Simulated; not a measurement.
**CdF2: stress in a strained cell**

Aim: deform CdF2 (equal xx and yy strain of -1 %) and compute stress, forces and field gradients with LAPW, PAW and all-electron datasets made for the crystal.

Method: DFT LDA, scalar-relativistic.

### Step 1. The starting structure

The structure is cubic, space group Fm-3m (No. 225). The conventional cell has a = 5.388 Å, b = 5.388 Å, c = 5.388 Å, α = 90.00°, β = 90.00°, γ = 90.00°. Cd (site symmetry m-3m) has 8 F at 2.33 Å as nearest neighbours. F (site symmetry -43m) has 4 Cd at 2.33 Å as nearest neighbours.

Structure file:

```
CELL_PARAMETERS angstrom
0.00000 2.69400 2.69400
2.69400 0.00000 2.69400
2.69400 2.69400 0.00000
ATOMIC_POSITIONS crystal
Cd 0.00000 0.00000 0.00000
F 0.25000 0.25000 0.25000
F 0.75000 0.75000 0.75000
```

Atoms are numbered in the order of the input: Cd1, F2, F3.

### Step 2. After the deformation

Space group Fm-3m before, I4/mmm after.

### Step 3. Full-potential LAPW

The input, input.yaml:

```yaml
crystal:
  lattice:
    - [0.0, 2.66706, 2.694]
    - [2.66706, 0.0, 2.694]
    - [2.66706, 2.66706, 0.0]
  atoms:
    - { symbol: Cd, position: [0.0, 0.0, 0.0] }
    - { symbol: F, position: [0.25, 0.25, 0.25] }
    - { symbol: F, position: [0.75, 0.75, 0.75] }
kpoints:
  mp_grid: { grid: [8, 8, 8] }
  band_path:
    path:
      - [0.0, 0.0, 0.0]
      - [0.0, 0.5, 0.5]
      - [0.25, 0.75, 0.5]
      - [0.0, 0.5, 0.0]
      - [0.0, 0.0, 0.0]
      - [0.5, 0.5, 0.0]
      - [0.3725125, 0.6274875, 0.0]
      - [-0.3725125, 0.3725125, 0.0]
      - [0.0, 0.0, 0.0]
    npoints: 5
scf:
  occupations: { method: fermi_dirac, width: 0.02 }
hamiltonian:
  xc: lda
  pseudopotentials: { kind: all_electron, lapw: { basis_error: 0.001 } }
output:
  forces: true
  stress: true
  eigenvalues: true
```

The run is started by

```console
> dft run input.yaml --threads 1 --pin off --max-ram 4096MiB --backend cpu --events-out ev --progress --plain --runs-dir out
```

What it wrote, cut to the lines that bear on the results:

```text
LAPW: plane waves up to 9.178 Å⁻¹, error target 1.0e-3 eV per atom; small_component_spin mean_spin; F in spheres of 1.043 Å, 7 of its electrons in bands, Dirac shells []; Cd in spheres of 1.275 Å, 30 of its electrons in bands, Dirac shells []
[...]
Pseudopotentials: kind: all_electron
Pseudopotential: Cd, LAPW, valence charge 30, Koelling and Harmon's equation, gaussian nucleus
Pseudopotential: F, LAPW, valence charge 7, Koelling and Harmon's equation, gaussian nucleus
Functional definition: SPW92
[...]
Crystal: 3 atoms, lattice volume = 38.326 Å³
Basis set: ecut = 320.91942687365776 eV, 531 PW (Γ), exchange–correlation at level 2
Bands: 27, of which v1, the nominal top of the filled ones, is band 22 counted from 1 (21 counted from 0)
Symmetry: 16 space group operations
Space group: I4/mmm (ITA 139), of the structure as read, at distance tolerance 3.4e-5 Å
k-points: 59 of 512
[...]
SCF iter   1: F=—  HF=-157509.939055 eV  |F-HF|=—  |Δ(HF+E_count)|=         —  Δρ=6.30e-2  dr2=1.92e0  ethr=4.37e-3  ⟨swp⟩=2.0  Hψ=9954  notcnv=0
[...]
SCF iter   8: F=-157508.419423 eV  HF=-157508.419423 eV  |F-HF|=4.42e-8  |Δ(HF+E_count)|=   9.24e-7  Δρ=8.10e-6  dr2=3.20e-8  ethr=4.32e-9  ⟨swp⟩=2.0  Hψ=4543  notcnv=0
[...]
NSCF: frozen V_eff on 41 k-points
SCF converged after 8 iterations
Free energy (F): -157508.419423 eV
[...]
E sigma→0 (E₀):  -157508.419423 eV
Fermi energy:    8.434247 eV
[...]
--- Forces (eV/Å), atoms counted from 1 ---
  atom   1  Cd    -0.00000000     0.00000000     0.00000000
  atom   2  F      0.00000000     0.00000000     0.00000000
  atom   3  F      0.00000000     0.00000000     0.00000000
[...]
--- Stress (GPa, compression-positive) ---
       -3.202171       0.000000       0.000000
        0.000000      -3.202171       0.000000
        0.000000       0.000000      -4.353281
  P = ⅓ Tr σ = -3.5859 GPa (-35.859 kbar)
--- Band table (eV; the first three rows and the last of 59) ---
  k-point 0: bands = ["-378.8125", "-378.8098", "-378.8018", "-378.7996", "-378.7996", "-91.0737", "-52.2666", "-52.2666", "-52.2627", "-13.6015", "-12.3693", "1.2825", "1.2860", "1.2860", "2.6557", "2.6625", "5.8501", "5.9394", "5.9394", "6.5196", "6.5196", "6.5503", "9.8453", "19.3699", [...]
[...]
```

Run time: 26 s. Hardware: 1 thread of Arm Neoverse V2, shared host; peak memory 0.41 GiB.

Read from it: pressure -3.59 GPa; gap 2.86 eV, indirect from P to Γ.

### Step 4. PAW on the default files

The input, input.yaml:

```yaml
crystal:
  lattice:
    - [0.0, 2.66706, 2.694]
    - [2.66706, 0.0, 2.694]
    - [2.66706, 2.66706, 0.0]
  atoms:
    - { symbol: Cd, position: [0.0, 0.0, 0.0] }
    - { symbol: F, position: [0.25, 0.25, 0.25] }
    - { symbol: F, position: [0.75, 0.75, 0.75] }
kpoints:
  mp_grid: { grid: [8, 8, 8] }
scf:
  occupations: { method: fermi_dirac, width: 0.02 }
hamiltonian:
  xc: lda
  pseudopotentials: { kind: paw }
output:
  forces: true
  stress: true
  eigenvalues: true
  efg: { contact_densities: true }
```

The run is started by

```console
> dft run input.yaml --threads 1 --pin off --max-ram 4096MiB --backend cpu --events-out ev --progress --plain --runs-dir out
```

What it wrote, cut to the lines that bear on the results:

```text
Cd: output.efg is read without spin–orbit coupling, which moves field gradients at and beside such atoms by some per cent and up to a factor of two; PAW files take it under magnetization.noncollinear and magnetization.spin_orbit
[...]
Pseudopotentials: kind: paw
Pseudopotential: Cd, paw, valence charge 20, recommended cutoff 420 eV (normal)
Pseudopotential: F, paw, valence charge 7, recommended cutoff 420 eV (normal)
Functional definition: SPW92
[...]
Crystal: 3 atoms, lattice volume = 38.326 Å³
Basis set: ecut = 420 eV, 733 PW (Γ)
Bands: 21, of which v1, the nominal top of the filled ones, is band 17 counted from 1 (16 counted from 0)
Symmetry: 16 space group operations
Space group: I4/mmm (ITA 139), of the structure as read, at distance tolerance 3.4e-5 Å
k-points: 59 of 512
[...]
       -3.237002       0.000000       0.000000
        0.000000      -3.237002       0.000000
        0.000000       0.000000      -4.390275
  P = ⅓ Tr σ = -3.6214 GPa (-36.214 kbar)
--- PAW observables at the nuclei: V_zz in 10²¹ V/m², potentials from the cell's mean, atoms counted from 1 ---
  atom   1  Cd V_zz =    -0.264150   η = 0.0000   by run symmetry: allowed
            electrostatic potential = -7706.403211 V   contact ρ = 1031643.548518 e/Å³
  atom   2  F  V_zz =    +0.295245   η = 0.0000   by run symmetry: allowed
            electrostatic potential = -740.091870 V   contact ρ = 3085.911509 e/Å³
  atom   3  F  V_zz =    +0.295245   η = 0.0000   by run symmetry: allowed
            electrostatic potential = -740.091870 V   contact ρ = 3085.911509 e/Å³
--- Band table (eV; the first three rows and the last of 59) ---
  k-point 0: bands = ["-91.7692", "-52.9506", "-52.9506", "-52.9464", "-14.2644", "-13.0301", "0.6194", "0.6230", "0.6230", "1.9901", "1.9966", "5.1867", "5.2767", "5.2767", "5.8536", "5.8536", "5.8845", "9.1947", "18.7097", "18.7097", "18.7328"]
[...]
```

It took 3.3 s on 1 thread of Arm Neoverse V2, shared host; peak memory 0.35 GiB.

Result: pressure -3.62 GPa; gap on the k mesh 2.87 eV; Vzz Cd1 -0.26 (η = 0.00), F2 0.30 (η = 0.00) (10²¹ V/m²).

### Step 5. Datasets made for this crystal

Changes to input.yaml since step 4:

```diff
@@ -15,3 +15,3 @@
   xc: lda
-  pseudopotentials: { kind: paw }
+  pseudopotentials: { kind: all_electron, datasets: crystal }
 output:
```

The run is started by

```console
> dft run input.yaml --threads 1 --pin off --max-ram 4096MiB --backend cpu --events-out ev --progress --plain --runs-dir out
```

What it wrote, cut to the lines that bear on the results:

```text
[...]
Cd: output.efg is read without spin–orbit coupling, which moves field gradients at and beside such atoms by some per cent and up to a factor of two; PAW files take it under magnetization.noncollinear and magnetization.spin_orbit
[...]
Pseudopotentials: kind: all_electron
Pseudopotential: Cd, paw, valence charge 20, recommended cutoff 340 eV (normal), Koelling and Harmon's equation, gaussian nucleus
Pseudopotential: F, paw, valence charge 7, recommended cutoff 340 eV (normal), Koelling and Harmon's equation, gaussian nucleus
Functional definition: SPW92
[...]
Crystal: 3 atoms, lattice volume = 38.326 Å³
Basis set: ecut = 340 eV, 537 PW (Γ)
Bands: 17, of which v1, the nominal top of the filled ones, is band 13 counted from 1 (12 counted from 0)
Symmetry: 16 space group operations
Space group: I4/mmm (ITA 139), of the structure as read, at distance tolerance 3.4e-5 Å
[...]
       -3.202341       0.000000       0.000000
        0.000000      -3.202341      -0.000000
        0.000000       0.000000      -4.353155
  P = ⅓ Tr σ = -3.5859 GPa (-35.859 kbar)
  It holds what live shells' own plane waves past their cutoff add
--- PAW observables at the nuclei: V_zz in 10²¹ V/m², potentials from the cell's mean, atoms counted from 1 ---
  atom   1  Cd V_zz =    -0.262054   η = 0.0000   by run symmetry: allowed
            electrostatic potential = -7702.186607 V   contact ρ = 1031600.274269 e/Å³
  atom   2  F  V_zz =    +0.294586   η = 0.0000   by run symmetry: allowed
            electrostatic potential = -738.045352 V   contact ρ = 3086.898586 e/Å³
  atom   3  F  V_zz =    +0.294586   η = 0.0000   by run symmetry: allowed
            electrostatic potential = -738.045352 V   contact ρ = 3086.898586 e/Å³
--- Band table (eV; the first three rows and the last of 59) ---
  k-point 0: bands = ["-13.6011", "-12.3689", "1.2825", "1.2859", "1.2859", "2.6558", "2.6626", "5.8505", "5.9398", "5.9398", "6.5197", "6.5197", "6.5505", "9.8453", "19.3700"]
[...]
```

Run time: 12 s. Hardware: 1 thread of Arm Neoverse V2, shared host; peak memory 0.56 GiB.

Read from it: pressure -3.59 GPa; gap on the k mesh 2.86 eV; Vzz Cd1 -0.26 (η = 0.00), F2 0.29 (η = 0.00) (10²¹ V/m²).

### Step 6. Stress and forces compared

Stress (GPa, compression positive):

| method | xx | yy | zz | yz | xz | xy |
| --- | --- | --- | --- | --- | --- | --- |
| LAPW | -3.20 | -3.20 | -4.35 | 0.00 | 0.00 | 0.00 |
| PAW | -3.24 | -3.24 | -4.39 | 0.00 | 0.00 | 0.00 |
| crystal datasets | -3.20 | -3.20 | -4.35 | 0.00 | 0.00 | 0.00 |

```
          method  pressure (GPa)  gap on the k mesh (eV)  Vzz Cd1 (10²¹ V/m²)  Vzz F2 (10²¹ V/m²)  SCF cycles, all passes
            LAPW           -3.59                    2.86                    –                   –                       8
             PAW           -3.62                    2.87                -0.26                0.30                       6
crystal datasets           -3.59                    2.86                -0.26                0.29                       8
```

### Step 7. What came out

```
                                 quantity                                              value
                                 pressure  LAPW -3.59, PAW -3.62, crystal datasets -3.59 GPa
largest shear or deviatoric stress (LAPW)                                           0.77 GPa
```

What this shows: The largest part of the stress beyond the pressure is 0.77 GPa in size, in the zz component; the atoms are carried along and not relaxed. No run of the undeformed cell stands beside it, so the pressure holds what the given cell had before the change. PAW: stress within 0.04 GPa of LAPW. Crystal datasets: stress within 0.01 GPa of LAPW.
